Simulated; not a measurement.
# TiGeSe4: properties of a relaxed candidate

The task, for TiGeSe4: compute bands, density of states and charges, tighten the relaxation and test it by its phonons.

Method: DFT PBE, scalar-relativistic, plane waves, PAW.

## (1) Starting point

It takes space group P-3m1 (No. 164, trigonal). Conventional cell: a = 3.592 Å, b = 3.592 Å, c = 13.544 Å, α = 90.00°, β = 90.00°, γ = 120.00°. Ti (site symmetry -3m) is surrounded by 6 Se at 2.57 Å. Ge (site symmetry -3m) is surrounded by 6 Se at 2.57 Å. Se (site symmetry 3m) has 3 Ti at 2.57 Å as nearest neighbours. Se (site symmetry 3m) is surrounded by 3 Ge at 2.57 Å.

As a file:

```xyz
6
Lattice="3.5921 0.0000 0.0000 -1.7960 3.1108 0.0000 0.0000 0.0000 13.5435" Properties=species:S:1:pos:R:3 pbc="T T T"
Ti    0.0000    0.0000    0.0000
Ge    0.0000    0.0000    6.7718
Se    1.7960    1.0369   12.0178
Se    1.7960    1.0369    5.2459
Se    0.0000    2.0739    8.2977
Se    0.0000    2.0739    1.5257
```

The cell was relaxed beforehand at this level, from a database cell with other species swapped in; it needn't be the stable form of this composition. At a tolerance of 0.05 Å it has space group P-3m1 (No. 164); it has 25.22 Å³/atom, an uncorrected energy of -0.63 eV/atom over the elements.

## (2) Bands, states and charges

input.yaml reads:

```yaml
crystal:
  lattice:
    - [3.5920929913, 0.0, 0.0]
    - [-1.7960464957, 3.1108437832, 0.0]
    - [0.0, 0.0, 13.5435127897]
  atoms:
    - { symbol: Ti, position: [0.0, 0.0, 0.0] }
    - { symbol: Ge, position: [0.0, 0.0, 0.5] }
    - { symbol: Se, position: [0.6666666667, 0.3333333333, 0.8873459542] }
    - { symbol: Se, position: [0.6666666667, 0.3333333333, 0.3873331841] }
    - { symbol: Se, position: [0.3333333333, 0.6666666667, 0.6126668159] }
    - { symbol: Se, position: [0.3333333333, 0.6666666667, 0.1126540458] }
basis:
  ecutwfc: 420
kpoints:
  mp_grid: { grid: [12, 12, 4] }
  band_path:
    path:
      - [[0.0, 0.0, 0.0], [0.5, 0.0, 0.0], [0.33333333, 0.33333333, 0.0], [0.0, 0.0, 0.0], [0.0, 0.0, 0.5], [0.5, 0.0, 0.5], [0.33333333, 0.33333333, 0.5], [0.0, 0.0, 0.5]]
      - [[0.5, 0.0, 0.5], [0.5, 0.0, 0.0]]
      - [[0.33333333, 0.33333333, 0.5], [0.33333333, 0.33333333, 0.0]]
    npoints: 14
hamiltonian:
  xc: pbe
scf:
  occupations: { method: gaussian, width: 0.1 }
  n_extra_bands: 15
output:
  forces: true
  stress: true
  eigenvalues: true
  populations: true
  dos: { projected: true, de: 0.02, nscf_kmesh: { grid: [15, 15, 5] } }
  bader: true
  write_density: true
  write_potential: true
  elf: true
  volumetric_format: npy
```

Command:

```sh
$ dft run input.yaml --threads 1 --pin off --max-ram 2560MiB --backend cpu --events-out ev --progress --plain --runs-dir out
```

The log of the run:

```text
Warning: RAYON_NUM_THREADS=1 ignored (pool sized by the plan → 1); use --threads N
scf.n_extra_bands = 15 over 45 filled bands (N_el = 90.0): the run solves 60 bands
Engine: dft, x86_64-unknown-linux-gnu
Pseudopotentials: kind: paw
Pseudopotential: Ti, paw, valence charge 12, recommended cutoff 420 eV (normal), Ti.paw
Pseudopotential: Ge, paw, valence charge 14, recommended cutoff 420 eV (normal), Ge.paw
Pseudopotential: Se, paw, valence charge 16, recommended cutoff 420 eV (normal), Se.paw
Functional definition: PBE
  parameter kappa = 0.804
  parameter beta = 0.06672455060314922
  exchange = pbe_x(kappa = kappa, mu = beta*pi^2/3)
  correlation = pbe_c(beta = beta)
Crystal: 6 atoms, lattice volume = 151.341 Å³
Basis set: ecut = 420 eV, 2913 PW (Γ), exchange–correlation on 50×50×192 points (8 copies of the dense FFT grid, shifted against one another)
Bands: 60, of which v1, the nominal top of the filled ones, is band 45 counted from 1 (44 counted from 0)
Symmetry: 12 space group operations
Space group: P-3m1 (ITA 164), of the structure as read, at distance tolerance 5.3e-5 Å
k-points: 69 of 576
Non-local potential: Ti, projectors of the file, l = 0: 3, l = 1: 2, l = 2: 3, l = 3: 1
Non-local potential: Ge, projectors of the file, l = 0: 2, l = 1: 2, l = 2: 3, l = 3: 1
Non-local potential: Se, projectors of the file, l = 0: 2, l = 1: 2, l = 2: 3, l = 3: 1
PAW form: soft (Blöchl's): semilocal exchange-correlation on the pseudo side does not see the compensation charge
PAW one-centre angular grid: Ti, 590 points (default); XC on 64 Gauss nodes
PAW one-centre angular grid: Ge, 590 points (default); XC on 64 Gauss nodes
PAW one-centre angular grid: Se, 590 points (default); XC on 64 Gauss nodes
Initial density: superposition of atomic densities (neutral atoms: chi_scale 0, normalization atom), corrected by the library's trained network
Initial wavefunctions: pseudopotential atomic-orbital guess
Functional: x = pbe(κ = 0.804, μ = 0.2195149727645171), c = pbe(β = 0.06672455060314922)
SCF iter   1: F=—  HF=-28674.728034 eV  |F-HF|=—  |Δ(HF+E_count)|=         —  Δρ=4.27e-3  dr2=1.10e-1  ethr=1.77e-3  ⟨swp⟩=5.3  Hψ=15447  notcnv=0  defer=150
preconditioner: auto → LDOS  [metal: Δε(μ)=0.025 eV  Ē_g=10.092 eV  σ=0.100 eV  W_gap=0.14  n_scr=52 (ndim 8)  ℏωp=17.1 eV  f_vac=0.170  D(μ)=1.36/eV (n_scr^D=4)  β→1.0]
SCF iter   2: F=—  HF=-28674.753606 eV  |F-HF|=—  |Δ(HF+E_count)|=   2.56e-2  Δρ=1.03e-2  dr2=4.21e-1  ethr=1.22e-4  ⟨swp⟩=2.0  Hψ=5543  notcnv=0  defer=576
SCF iter   3: F=—  HF=-28674.723485 eV  |F-HF|=—  |Δ(HF+E_count)|=   3.01e-2  Δρ=3.43e-3  dr2=3.89e-2  ethr=1.22e-4  ⟨swp⟩=2.0  Hψ=4719  notcnv=0  defer=576
SCF iter   4: F=—  HF=-28674.719977 eV  |F-HF|=—  |Δ(HF+E_count)|=   3.51e-3  Δρ=8.33e-4  dr2=3.18e-3  ethr=4.32e-5  ⟨swp⟩=1.1  Hψ=3592  notcnv=0  defer=571
SCF iter   5: F=—  HF=-28674.719731 eV  |F-HF|=—  |Δ(HF+E_count)|=   2.46e-4  Δρ=1.65e-4  dr2=1.19e-4  ethr=3.54e-6  ⟨swp⟩=1.3  Hψ=3590  notcnv=0  defer=571
SCF iter   6: F=—  HF=-28674.719724 eV  |F-HF|=—  |Δ(HF+E_count)|=   7.22e-6  Δρ=4.42e-5  dr2=8.75e-6  ethr=1.32e-7  ⟨swp⟩=2.0  Hψ=4083  notcnv=0  defer=571
SCF iter   7: F=—  HF=-28674.719698 eV  |F-HF|=—  |Δ(HF+E_count)|=   2.53e-5  Δρ=7.50e-6  dr2=1.40e-7  ethr=9.73e-9  ⟨swp⟩=1.9  Hψ=4310  notcnv=0  defer=236
SCF iter   8: F=-28674.719698 eV  HF=-28674.719698 eV  |F-HF|=1.21e-8  |Δ(HF+E_count)|=  2.84e-10  Δρ=2.39e-6  dr2=1.76e-8  ethr=1.11e-10  ⟨swp⟩=14.1  Hψ=26690  notcnv=0
SCF 1 converged in 8 iterations: F = -28674.719698 eV  dr2 = 1.76e-8
NSCF: frozen V_eff on 129 k-points
NSCF: frozen V_eff on 119 k-points
SCF converged after 8 iterations
Free energy (F): -28674.719698 eV
Harris-Foulkes:  -28674.719698 eV  (|F-HF|=1.21e-8)
Internal energy: -28674.711609 eV  (E = F + TS)
E sigma→0 (E₀):  -28674.715653 eV
Entropy (-TS):   -0.008089 eV (-1.348 meV/atom)
Fermi energy:    7.268439 eV
--- Per-component energies (eV) ---
  E_band       = -1969.955933
  E_kinetic    = 855.122242
  E_local      = -15197.484649  (includes V_loc(G=0)·N_el)
  E_nonlocal   = -1956.923891
  E_hartree    = 7257.931463
  E_xc         = -589.348622
  E_vxc        = -578.571676  (∫ρ·V_xc dr)
  E_paw        = -10712.662357  (= ΣΔE_a)
  E_vpaw       = 392.038775  (= ΣTr[D̂ρ^β])
  E_aug_tail   = -0.001967  (compensation charges beyond the density's cutoff)
  E_ewald      = -8331.343828
  E_smearing   = -0.008089  (= −TS)
  E_closure    = 0.000000  (closes the sum)
  Σ components = -28674.719698   (vs F -28674.719698, Δ=0.00e0)
--- Forces (eV/Å), atoms counted from 1 ---
  atom   1  Ti     0.00000000    -0.00000000     0.00000000
  atom   2  Ge     0.00000000    -0.00000000     0.00000000
  atom   3  Se     0.00000000     0.00000000    -0.00295461
  atom   4  Se     0.00000000    -0.00000000    -0.00527610
  atom   5  Se     0.00000000     0.00000000     0.00527610
  atom   6  Se    -0.00000000    -0.00000000     0.00295461
  max |Σ_I F_I| component: 2.31e-18 eV/Å
--- Stress (GPa, compression-positive) ---
        0.017373      -0.000000       0.000000
       -0.000000       0.017373       0.000000
        0.000000       0.000000       0.035290
  P = ⅓ Tr σ = 0.0233 GPa (0.233 kbar)
--- Band table (eV; the first three rows and the last of 69) ---
  k-point 0: bands = ["-50.3999", "-39.9821", "-39.9821", "-39.9821", "-39.9821", "-39.9584", "-39.9584", "-39.9579", "-39.9579", "-39.9497", "-39.9495", "-39.8515", "-39.8515", "-39.8512", "-39.8512", "-39.8329", "-39.8329", "-39.8325", "-39.8325", "-39.8232", "-39.8229", "-26.6225", "-26.6043", "-26.6043", "-17.5339", "-17.5339", "-17.5095", "-17.5095", "-17.5088", "-7.4366", "-6.1964", "-5.6866", "-5.2496", "0.5460", "2.9886", "5.0412", "5.0412", "5.1392", "6.5315", "6.6840", "6.6840", "7.1220", "7.1220", "7.6616", "7.6616", "7.7199", "7.7199", "8.0313", "8.6847", "10.5223", "10.7174", "10.7174", "11.3510", "11.3510", "12.9303", "13.1484", "15.1626", "15.3851", "16.1164", "16.1311"]
  k-point 1: bands = ["-50.3999", "-39.9821", "-39.9821", "-39.9821", "-39.9821", "-39.9584", "-39.9584", "-39.9579", "-39.9579", "-39.9497", "-39.9495", "-39.8515", "-39.8515", "-39.8512", "-39.8512", "-39.8329", "-39.8329", "-39.8325", "-39.8325", "-39.8232", "-39.8229", "-26.6225", "-26.6043", "-26.6043", "-17.5339", "-17.5339", "-17.5095", "-17.5095", "-17.5088", "-7.4365", "-6.1990", "-5.6802", "-5.2539", "0.5520", "2.9522", "5.0412", "5.0412", "5.3034", "6.3109", "6.6841", "6.6841", "7.1217", "7.1217", "7.6619", "7.6619", "7.7199", "7.7199", "8.1361", "8.6771", "10.5142", "10.7163", "10.7163", "11.3523", "11.3523", "13.0176", "13.1476", "14.6520", "15.8593", "16.1282", "16.1282"]
  k-point 2: bands = ["-50.3999", "-39.9821", "-39.9821", "-39.9821", "-39.9821", "-39.9584", "-39.9584", "-39.9579", "-39.9579", "-39.9497", "-39.9495", "-39.8515", "-39.8515", "-39.8512", "-39.8512", "-39.8329", "-39.8329", "-39.8325", "-39.8325", "-39.8232", "-39.8229", "-26.6225", "-26.6043", "-26.6043", "-17.5339", "-17.5339", "-17.5095", "-17.5095", "-17.5088", "-7.4364", "-6.2015", "-5.6737", "-5.2583", "0.5581", "2.9175", "5.0412", "5.0412", "5.5671", "6.0020", "6.6842", "6.6842", "7.1214", "7.1214", "7.6622", "7.6622", "7.7199", "7.7199", "8.2304", "8.6672", "10.5060", "10.7151", "10.7151", "11.3536", "11.3536", "13.1275", "13.1469", "14.3526", "16.0799", "16.1255", "16.1255"]
  k-point 68: bands = ["-50.3937", "-39.9815", "-39.9814", "-39.9813", "-39.9813", "-39.9588", "-39.9585", "-39.9585", "-39.9581", "-39.9488", "-39.9488", "-39.8508", "-39.8505", "-39.8505", "-39.8502", "-39.8331", "-39.8331", "-39.8327", "-39.8327", "-39.8223", "-39.8223", "-26.6551", "-26.6551", "-26.6040", "-17.5356", "-17.5356", "-17.5116", "-17.5116", "-17.4980", "-4.8773", "-4.8773", "-4.7481", "-4.7481", "-1.3942", "2.7895", "2.7895", "3.1034", "3.4613", "3.4800", "3.4800", "4.7598", "5.1140", "5.1140", "5.9327", "5.9327", "8.3009", "8.3012", "8.6935", "8.6935", "10.0877", "10.0877", "12.2953", "12.2953", "13.0194", "14.4828", "14.8178", "14.8178", "15.3374", "16.6720", "16.6720"]
--- Löwdin populations: 6 sites ---
  site symbol       q [e]
     0     Ti     11.2355
     1     Ge     13.6564
     2     Se     16.3054
     3     Se     16.1143
     4     Se     16.1143
     5     Se     16.3054
  spilling = 0.002987 (of n_electrons = 90.000000)
--- Bader charges: 6 sites ---
  site symbol  charge [e]  shift [e]
     0     Ti      1.6116     0.0005
     1     Ge      0.9459     0.0027
     2     Se     -0.8054     0.0002
     3     Se     -0.4733     0.0013
     4     Se     -0.4733     0.0013
     5     Se     -0.8054     0.0002
  estimated error of the sums over rays = 6.1e-4 e
```

It took 81 s on 1 thread of Intel Xeon 6975P-C (Granite Rapids), shared host; peak memory 0.97 GiB.

By site:

```csv
atom,Löwdin electrons,Bader charge (e),Bader volume (Å³)
Ti1,11.24,+1.61,10.1
Ge2,13.66,+0.95,13.5
Se3,16.31,-0.81,32.7
Se4,16.11,-0.47,31.1
Se5,16.11,-0.47,31.1
Se6,16.31,-0.81,32.7
```

The Löwdin counts miss 0.27 of the 90 electrons, which the atomic orbitals do not span, so they are no charges.

From bands.tsv, the levels nearest the Fermi level at the path's corners, in eV from the Fermi level:

```
point  band 42  band 43  band 44  band 45  band 46  band 47  band 48  band 49
    Γ    -0.15    -0.15     0.39     0.39     0.45     0.45     0.76     1.42
    M    -1.73    -1.29    -1.11    -0.57    -0.17     0.15     1.28     1.61
    K    -2.18    -2.18    -1.31    -1.31     1.01     1.04     1.41     1.41
    Γ    -0.15    -0.15     0.39     0.39     0.45     0.45     0.76     1.42
    A    -0.15    -0.15     0.39     0.39     0.45     0.45     0.96     1.40
    L    -1.82    -1.26    -1.11    -0.56    -0.06     0.08     1.28     1.61
    H    -2.15    -2.15    -1.34    -1.34     1.03     1.03     1.43     1.43
    A    -0.15    -0.15     0.39     0.39     0.45     0.45     0.96     1.40
    L    -1.82    -1.26    -1.11    -0.56    -0.06     0.08     1.28     1.61
    M    -1.73    -1.29    -1.11    -0.57    -0.17     0.15     1.28     1.61
    H    -2.15    -2.15    -1.34    -1.34     1.03     1.03     1.43     1.43
    K    -2.18    -2.18    -1.31    -1.31     1.01     1.04     1.41     1.41
```

Counts of states by energy window (eV from the Fermi level), total and by projection:

| from | to | total | Ti 3d | Ge 4p | Se 4p |
| --- | --- | --- | --- | --- | --- |
| -8 | -7 | 0.72 | 0.00 | 0.01 | 0.20 |
| -7 | -6 | 0.42 | 0.00 | 0.00 | 0.14 |
| -6 | -5 | 0.45 | 0.00 | 0.16 | 0.27 |
| -5 | -4 | 2.65 | 0.20 | 0.42 | 1.74 |
| -4 | -3 | 4.64 | 0.41 | 0.51 | 3.38 |
| -3 | -2 | 5.78 | 1.30 | 0.40 | 3.87 |
| -2 | -1 | 5.44 | 0.42 | 0.18 | 4.64 |
| -1 | 0 | 3.03 | 0.20 | 0.06 | 2.69 |
| 0 | 1 | 2.85 | 1.68 | 0.02 | 0.83 |
| 1 | 2 | 5.14 | 3.19 | 0.04 | 1.46 |
| 2 | 3 | 1.86 | 1.06 | 0.01 | 0.65 |
| 3 | 4 | 2.42 | 1.16 | 0.18 | 0.90 |
| 4 | 5 | 3.12 | 0.03 | 1.58 | 0.89 |
| 5 | 6 | 3.20 | 0.01 | 1.24 | 0.87 |

A further 67 or so states lie below the table's range.

Density in a lattice plane of the grid's cell (edges 3.59 and 13.54 Å, at 0.000 of the third edge), which holds Ti and Ge.

Values in e/Å³, 12 rows by 6 columns:
```
 0.18  0.20  0.31  0.40  0.30  0.20
 0.03  0.05  0.14  0.20  0.14  0.05
 0.01  0.01  0.02  0.02  0.02  0.01
 0.03  0.05  0.13  0.21  0.13  0.05
 0.24  0.24  0.30  0.38  0.30  0.24
56.69  2.21  0.19  0.15  0.19  2.21
 0.24  0.24  0.30  0.38  0.30  0.24
 0.03  0.05  0.13  0.21  0.13  0.05
 0.01  0.01  0.02  0.02  0.02  0.01
 0.03  0.05  0.14  0.20  0.14  0.05
 0.18  0.20  0.30  0.40  0.31  0.20
10.13  3.46  0.18  0.14  0.18  3.46
```
Columns run along the first of these edges and rows up along the second, over one cell in 6 and 12 even steps from the bottom left corner. Atoms in the plane (fractional): Ti at (0.00, 0.00), Ge at (0.00, 0.50).

ELF in the same plane.

Values, 12 rows by 6 columns:
```
0.05 0.19 0.68 0.71 0.68 0.19
0.04 0.15 0.59 0.71 0.59 0.15
0.00 0.01 0.01 0.02 0.01 0.01
0.02 0.11 0.59 0.73 0.59 0.11
0.29 0.38 0.61 0.65 0.61 0.38
0.29 0.20 0.31 0.11 0.31 0.20
0.29 0.38 0.61 0.65 0.61 0.38
0.02 0.11 0.59 0.73 0.59 0.11
0.00 0.01 0.01 0.02 0.01 0.01
0.04 0.15 0.59 0.71 0.59 0.15
0.05 0.19 0.68 0.71 0.68 0.19
0.00 0.64 0.07 0.24 0.07 0.64
```
Columns run along the first of these edges and rows up along the second, over one cell in 6 and 12 even steps from the bottom left corner. Atoms in the plane (fractional): Ti at (0.00, 0.00), Ge at (0.00, 0.50).

Both are smooth fields of the valence electrons: close to the nuclei they are not physical.

The highest ELF values outside the cores: 0.87 beside Se, off the lines to its neighbours, 0.9 Å from Se; 0.80 on the Se–Ge line, 0.9 Å from Se.

## (3) Variant: starting moments, mp_grid.grid [18, 18, 6], n_extra_bands 8, spin_polarized true

input.yaml reads:

```yaml
crystal:
  lattice:
    - [3.5920929913, 0.0, 0.0]
    - [-1.7960464957, 3.1108437832, 0.0]
    - [0.0, 0.0, 13.5435127897]
  atoms:
    - { symbol: Ti, position: [0.0, 0.0, 0.0], spin: 0.2 }
    - { symbol: Ge, position: [0.0, 0.0, 0.5], spin: 0.2 }
    - { symbol: Se, position: [0.6666666667, 0.3333333333, 0.8873459542], spin: 0.2 }
    - { symbol: Se, position: [0.6666666667, 0.3333333333, 0.3873331841], spin: 0.2 }
    - { symbol: Se, position: [0.3333333333, 0.6666666667, 0.6126668159], spin: 0.2 }
    - { symbol: Se, position: [0.3333333333, 0.6666666667, 0.1126540458], spin: 0.2 }
basis:
  ecutwfc: 420
kpoints:
  mp_grid: { grid: [18, 18, 6] }
hamiltonian:
  xc: pbe
scf:
  occupations: { method: gaussian, width: 0.1 }
  n_extra_bands: 8
output:
  forces: true
  eigenvalues: true
  stress: true
magnetization:
  spin_polarized: true
```

Command:

```sh
$ dft run input.yaml --threads 1 --pin off --max-ram 2560MiB --backend cpu --events-out ev --progress --plain --runs-dir out
```

The log of the run, cut to the lines that bear on the results:

```text
Warning: the band count 53 (scf.n_extra_bands) hosts the net moment |M| = 1.2000 μB (N_el = 90) but caps the reachable moment at 2·n_bands − N_el = 16.0000 μB, below the 55 bands that the automatic rule leaves for it — a moment growing past the seed, or the majority channel's smearing [...]
Warning: RAYON_NUM_THREADS=1 ignored (pool sized by the plan → 1); use --threads N
scf.n_extra_bands = 8 over 45 filled bands (N_el = 90.0): the run solves 53 bands
[...]
[... 3 set-up lines as earlier in the session ...]
[...]
WARN: the starting moments were not kept: the SCF closed with an absolute magnetisation of 3.8e-6 μB, where they sum to 1.2 μB in size (6 sites). That is at most 0.1 of that sum. Measured as dr2_m measures the in/out step, that magnetisation stands 1.9e-12 eV from none, at or under the [...]
Free energy (F): -28674.716258 eV
[...]
E sigma→0 (E₀):  -28674.712445 eV
Entropy (-TS):   -0.007627 eV (-1.271 meV/atom)
Fermi energy:    7.283117 eV
[...]
--- Forces (eV/Å), atoms counted from 1 ---
  atom   1  Ti     0.00000000    -0.00000000     0.00000000
  atom   2  Ge     0.00000000     0.00000000     0.00000000
  atom   3  Se     0.00000000     0.00000000    -0.01045468
  atom   4  Se     0.00000000    -0.00000000     0.01364379
  atom   5  Se     0.00000000     0.00000000    -0.01364379
  atom   6  Se     0.00000000    -0.00000000     0.01045468
[...]
--- Stress (GPa, compression-positive) ---
        0.035323      -0.000000       0.000000
       -0.000000       0.035323       0.000000
       -0.000000       0.000000      -0.008015
  P = ⅓ Tr σ = 0.0209 GPa (0.209 kbar)
--- Band table (eV; the first three rows and the last of 404) ---
[...]
```

Wall time 2.6 min (1 thread of Intel Xeon 6975P-C (Granite Rapids), shared host); peak memory 2 GiB.

```csv
run,ending,energy change,pressure (GPa),gap (eV),force (eV/Å),cycles,time
step 2,converged,0,0.0,0.00,0.01,8,81 s
variant,converged,+0.6 meV/atom,0.0,0.00,0.01,17,2.6 min
```

Changing the spin polarisation, k-point mesh and band count moves the energy by +0.6 meV/atom.

[end of part 1 of 3]
